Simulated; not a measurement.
# InRh: energies, forces and stress near the listed structure, part 2 of 2

How do energy, forces, pressure and gap of InRh change under further strains and shifts, swapped elements? Each case is one self-consistent run.

DFT PBE, scalar-relativistic, plane waves, PAW. Earlier steps stand in the parts before.

## Step 6: One element swapped, cell strained: In → B

input.yaml reads:

```yaml
crystal:
  lattice:
    - [2.9392680208, 0.0, 0.0]
    - [0.0, 2.9392680208, 0.0]
    - [0.0, 0.0, 2.9392680208]
  atoms:
    - { symbol: B, position: [0.5, 0.5, 0.5] }
    - { symbol: Rh, position: [0.0, 0.0, 0.0] }
basis:
  ecutwfc: 420
kpoints:
  mp_grid: { grid: [14, 14, 14] }
hamiltonian:
  xc: pbe
scf:
  occupations: { method: gaussian, width: 0.1 }
output:
  forces: true
  stress: true
  eigenvalues: true
```

Started as:

```sh
dft run input.yaml --threads 1 --pin off --max-ram 1331MiB --backend cpu --events-out ev --progress --plain --runs-dir out
```

Standard output, cut to the lines that bear on the results:

```text
Warning: RAYON_NUM_THREADS=1 ignored (pool sized by the plan → 1); use --threads N
[...]
Pseudopotentials: kind: paw
Pseudopotential: B, paw, valence charge 3, recommended cutoff 420 eV (normal), B.paw
Pseudopotential: Rh, paw, valence charge 17, recommended cutoff 420 eV (normal), Rh.paw
Functional definition: PBE
[...]
Crystal: 2 atoms, lattice volume = 25.393 Å³
Basis set: ecut = 420 eV, 485 PW (Γ), exchange–correlation on 40×40×40 points (8 copies of the dense FFT grid, shifted against one another)
Bands: 14, of which v1, the nominal top of the filled ones, is band 10 counted from 1 (9 counted from 0)
Symmetry: 48 space group operations
Space group: Pm-3m (ITA 221), of the structure as read, at distance tolerance 2.9e-5 Å
k-points: 120 of 2744
[...]
SCF iter   1: F=—  HF=-6557.878041 eV  |F-HF|=—  |Δ(HF+E_count)|=         —  Δρ=3.06e-3  dr2=1.35e-3  ethr=1.77e-3  ⟨swp⟩=4.1  Hψ=7708  notcnv=0
[...]
SCF iter   6: F=-6557.878141 eV  HF=-6557.878141 eV  |F-HF|=9.64e-11  |Δ(HF+E_count)|=   5.05e-9  Δρ=1.11e-6  dr2=1.50e-10  ethr=9.24e-11  ⟨swp⟩=2.0  Hψ=5145  notcnv=0
[...]
SCF converged after 6 iterations
Free energy (F): -6557.878141 eV
[...]
E sigma→0 (E₀):  -6557.876573 eV
Entropy (-TS):   -0.003137 eV (-1.568 meV/atom)
Fermi energy:    14.693427 eV
[...]
--- Forces (eV/Å), atoms counted from 1 ---
  atom   1  B      0.00000000    -0.00000000     0.00000000
  atom   2  Rh    -0.00000000    -0.00000000     0.00000000
[...]
--- Stress (GPa, compression-positive) ---
      -40.231091      -0.000000       0.000000
        0.000000     -40.231091       0.000000
        0.000000       0.000000     -40.231091
  P = ⅓ Tr σ = -40.2311 GPa (-402.311 kbar)
--- Band table (eV; the first three rows and the last of 120) ---
  k-point 0: bands = ["-64.0658", "-31.8655", "-31.8655", "-31.8655", "4.0485", "10.5493", "10.5493", "13.6387", "13.6387", "13.6387", "16.9439", "16.9439", "16.9439", "23.8006"]
[...]
```

Wall time 0.95 s (1 thread of an x86-64 CPU, shared host); peak memory 0.35 GiB.

## Step 7: Substitution of an element, cell strained: In → B, first probe

The change: B takes all sites of In, and lengths are scaled by 0.877 as a first guess of the size; strain xx, yy, zz, yz, xz, xy = -1.7, -1.7, -1.7, +0.0, +0.0, +0.0 %.

input.yaml reads:

```yaml
crystal:
  lattice:
    - [2.7578808864, 0.0, 0.0]
    - [0.0, 2.7578808864, 0.0]
    - [0.0, 0.0, 2.7578808864]
  atoms:
    - { symbol: B, position: [0.5, 0.5, 0.5] }
    - { symbol: Rh, position: [0.0, 0.0, 0.0] }
basis:
  ecutwfc: 420
kpoints:
  mp_grid: { grid: [6, 6, 6] }
hamiltonian:
  xc: pbe
scf:
  occupations: { method: gaussian, width: 0.1 }
output:
  forces: true
  stress: true
  eigenvalues: true
```

Started as:

```sh
dft run input.yaml --threads 1 --pin off --max-ram 1331MiB --backend cpu --events-out ev --progress --plain --runs-dir out
```

Standard output, cut to the lines that bear on the results:

```text
[...]
SCF converged after 6 iterations
Free energy (F): -6558.731653 eV
[...]
E sigma→0 (E₀):  -6558.729343 eV
Entropy (-TS):   -0.004619 eV (-2.310 meV/atom)
Fermi energy:    18.902834 eV
[...]
--- Forces (eV/Å), atoms counted from 1 ---
  atom   1  B      0.00000000     0.00000000     0.00000000
  atom   2  Rh    -0.00000000     0.00000000     0.00000000
[...]
--- Stress (GPa, compression-positive) ---
      -14.877812      -0.000000       0.000000
        0.000000     -14.877812       0.000000
        0.000000       0.000000     -14.877812
  P = ⅓ Tr σ = -14.8778 GPa (-148.778 kbar)
--- Band table (eV; the first three rows and the last of 20) ---
  k-point 0: bands = ["-60.4924", "-28.2352", "-28.2352", "-28.2352", "6.6324", "13.3677", "13.3677", "17.5489", "17.5489", "17.5489", "21.1871", "21.1871", "21.1871", "30.7727"]
[...]
```

Run time: 0.36 s. Hardware: 1 thread of an x86-64 CPU, shared host; peak memory 0.32 GiB.

## Step 8: One element swapped, cell strained: In → B

Changes to input.yaml since step 7:

```diff
@@ -11,3 +11,3 @@
 kpoints:
-  mp_grid: { grid: [6, 6, 6] }
+  mp_grid: { grid: [16, 16, 16] }
 hamiltonian:
```

Started as:

```sh
dft run input.yaml --threads 1 --pin off --max-ram 1331MiB --backend cpu --events-out ev --progress --plain --runs-dir out
```

Standard output, cut to the lines that bear on the results:

```text
Warning: RAYON_NUM_THREADS=1 ignored (pool sized by the plan → 1); use --threads N
[...]
[... 4 set-up lines as earlier in the session ...]
[...]
Crystal: 2 atoms, lattice volume = 20.976 Å³
Basis set: ecut = 420 eV, 437 PW (Γ), exchange–correlation on 40×40×40 points (8 copies of the dense FFT grid, shifted against one another)
Bands: 14, of which v1, the nominal top of the filled ones, is band 10 counted from 1 (9 counted from 0)
[... 1 set-up line as earlier in the session ...]
Space group: Pm-3m (ITA 221), of the structure as read, at distance tolerance 2.8e-5 Å
k-points: 165 of 4096
[...]
SCF iter   1: F=—  HF=-6558.719572 eV  |F-HF|=—  |Δ(HF+E_count)|=         —  Δρ=5.50e-3  dr2=5.81e-3  ethr=1.77e-3  ⟨swp⟩=4.2  Hψ=10699  notcnv=0
[...]
SCF iter   6: F=-6558.719899 eV  HF=-6558.719899 eV  |F-HF|=4.64e-11  |Δ(HF+E_count)|=   1.59e-9  Δρ=1.10e-6  dr2=1.44e-10  ethr=3.16e-11  ⟨swp⟩=1.9  Hψ=7004  notcnv=0
[...]
SCF converged after 6 iterations
Free energy (F): -6558.719899 eV
[...]
E sigma→0 (E₀):  -6558.718431 eV
Entropy (-TS):   -0.002937 eV (-1.468 meV/atom)
Fermi energy:    19.024459 eV
[...]
--- Forces (eV/Å), atoms counted from 1 ---
  atom   1  B      0.00000000     0.00000000     0.00000000
  atom   2  Rh    -0.00000000     0.00000000     0.00000000
[...]
--- Stress (GPa, compression-positive) ---
      -14.966116       0.000000      -0.000000
        0.000000     -14.966116       0.000000
        0.000000       0.000000     -14.966116
  P = ⅓ Tr σ = -14.9661 GPa (-149.661 kbar)
--- Band table (eV; the first three rows and the last of 165) ---
  k-point 0: bands = ["-60.4167", "-28.1638", "-28.1638", "-28.1638", "6.6177", "13.4165", "13.4165", "17.6018", "17.6018", "17.6018", "21.1522", "21.1522", "21.1522", "30.7621"]
[...]
```

Run time: 1.1 s. Hardware: 1 thread of an x86-64 CPU, shared host; peak memory 0.39 GiB.

## Step 9: A change within a subgroup

Against the listed cell: strain xx, yy, zz, yz, xz, xy = +4.4, +2.9, +4.4, +0.0, +0.0, +0.0 %; atoms moved by 0.15 Å root mean square, at most 0.15 Å.

input.yaml reads:

```yaml
crystal:
  lattice:
    - [3.33505796, 0.0, 0.0]
    - [0.0, 3.28711796, 0.0]
    - [0.0, 0.0, 3.33505796]
  atoms:
    - { symbol: In, position: [0.5, 0.4530663329, 0.5] }
    - { symbol: Rh, position: [0.0, 0.0469336671, 0.0] }
basis:
  ecutwfc: 420
kpoints:
  mp_grid: { grid: [12, 12, 12] }
hamiltonian:
  xc: pbe
scf:
  occupations: { method: gaussian, width: 0.1 }
output:
  forces: true
  stress: true
  eigenvalues: true
  write_density: true
  write_potential: true
  elf: true
  volumetric_format: npy
```

Started as:

```sh
dft run input.yaml --threads 1 --pin off --max-ram 1331MiB --backend cpu --events-out ev --progress --plain --runs-dir out
```

Standard output, cut to the lines that bear on the results:

```text
Warning: RAYON_NUM_THREADS=1 ignored (pool sized by the plan → 1); use --threads N
[...]
[... 4 set-up lines as earlier in the session ...]
[...]
Crystal: 2 atoms, lattice volume = 36.561 Å³
Basis set: ecut = 420 eV, 739 PW (Γ), exchange–correlation on 48×48×48 points (8 copies of the dense FFT grid, shifted against one another)
Bands: 19, of which v1, the nominal top of the filled ones, is band 15 counted from 1 (14 counted from 0)
Symmetry: 8 space group operations
Space group: P4mm (ITA 99), of the structure as read, at distance tolerance 3.3e-5 Å
k-points: 196 of 1728 (time reversal used)
[...]
SCF iter   1: F=—  HF=-12001.279719 eV  |F-HF|=—  |Δ(HF+E_count)|=         —  Δρ=2.50e-3  dr2=5.90e-4  ethr=1.77e-3  ⟨swp⟩=5.8  Hψ=16185  notcnv=0
[...]
SCF iter   6: F=-12001.280522 eV  HF=-12001.280522 eV  |F-HF|=2.01e-8  |Δ(HF+E_count)|=   3.35e-8  Δρ=7.12e-6  dr2=2.50e-8  ethr=3.33e-10  ⟨swp⟩=8.7  Hψ=24808  notcnv=0
[...]
SCF converged after 6 iterations
Free energy (F): -12001.280522 eV
[...]
E sigma→0 (E₀):  -12001.277147 eV
Entropy (-TS):   -0.006750 eV (-3.375 meV/atom)
Fermi energy:    15.710253 eV
[...]
--- Forces (eV/Å), atoms counted from 1 ---
  atom   1  In    -0.00000000     1.06231036     0.00000000
  atom   2  Rh     0.00000000    -1.06244180     0.00000000
[...]
--- Stress (GPa, compression-positive) ---
       -4.267319       0.000000       0.000000
        0.000000      -7.000069       0.000000
        0.000000       0.000000      -4.267319
  P = ⅓ Tr σ = -5.1782 GPa (-51.782 kbar)
--- Band table (eV; the first three rows and the last of 196) ---
  k-point 0: bands = ["-62.1999", "-30.1303", "-30.1303", "-30.1015", "1.0113", "1.0357", "1.3667", "1.3924", "1.3924", "6.2102", "12.7256", "12.8356", "14.5924", "14.6216", "14.6216", "20.0490", "20.0490", "20.8866", "24.9432"]
[...]
```

Run time: 5.6 s. Hardware: 1 thread of an x86-64 CPU, shared host; peak memory 0.48 GiB.

Density in a lattice plane of the grid's cell (edges 3.34 and 3.34 Å, at 0.047 of the third edge), which holds Rh.

Ten even steps from '0' (0.17 e/Å³) to '9' (14.89 e/Å³):
```
987531000000000000013578
665421000000000000012456
443210000000000000001234
221100000000000000000112
100000000000000000000000
000000000000000000000000
000000000000000000000000
000000000000000000000000
000000000000000000000000
000000000000000000000000
000000000000000000000000
000000000000000000000000
000000000000000000000000
000000000000000000000000
100000000000000000000000
221100000000000000000112
443210000000000000001234
665421000000000000012456
987531000000000000013578
997532100000000000123579
```
Columns run along the first of these edges and rows up along the second, over one cell in 24 and 20 even steps from the bottom left corner. Atoms in the plane (fractional): Rh at (0.00, 0.00).

ELF in the same plane.

Ten even steps from '0' (0.20) to '9' (0.78):
```
999975310000100001357999
999875200001110000257899
887753100001110000135778
665432100011111000123456
333210000011111000001233
100000000111111100000000
000000001110001110000000
000000111000000011100000
000111111000000011111100
111111111000000011111111
000111111000000011111100
000000111000000011100000
000000001110001110000000
100000000111111100000000
333210000011111000001233
665432100011111000123456
887753100001110000135778
999875200001110000257899
999975310000100001357999
999986310000100001368999
```
Columns run along the first of these edges and rows up along the second, over one cell in 24 and 20 even steps from the bottom left corner. Atoms in the plane (fractional): Rh at (0.00, 0.00).

Both are smooth fields of the valence electrons: close to the nuclei they are not physical.

Sizes of the forces (eV/Å): In1 1.06, Rh2 1.06.

## Step 10: Summary of results

What follows sums up all 2 parts.

```
step                                        case  energy (meV/atom)  pressure (GPa)  largest force (eV/Å)  gap on the mesh (eV)
   2              a distortion of lower symmetry               +0.0            15.9                  5.52                  0.00
   3              a distortion of lower symmetry               +5.5            24.6                  5.03                  0.00
   4              a distortion of lower symmetry            -528.3*            -2.2                  0.00                  0.00
   6  one element swapped, cell strained: In → B                n/a           -40.2                  0.00                  0.00
   8  one element swapped, cell strained: In → B                n/a           -15.0                  0.00                  0.00
   9                  a change within a subgroup             -404.8            -5.2                  1.06                  0.00
```

Energies are counted from step 2, with the smearing taken to zero; a star marks another k mesh, which can shift energies by itself, so starred rows don't rank against the others. Other atoms or functionals have another zero of energy (n/a). A gap of 0.00 means none on the mesh at this level.

Among the distorted cells of the listed formula and level the largest force, 5.52 eV/Å, comes in step 2, shared by 2 atoms. The distorted cells of the listed formula and level show no gap on the mesh.
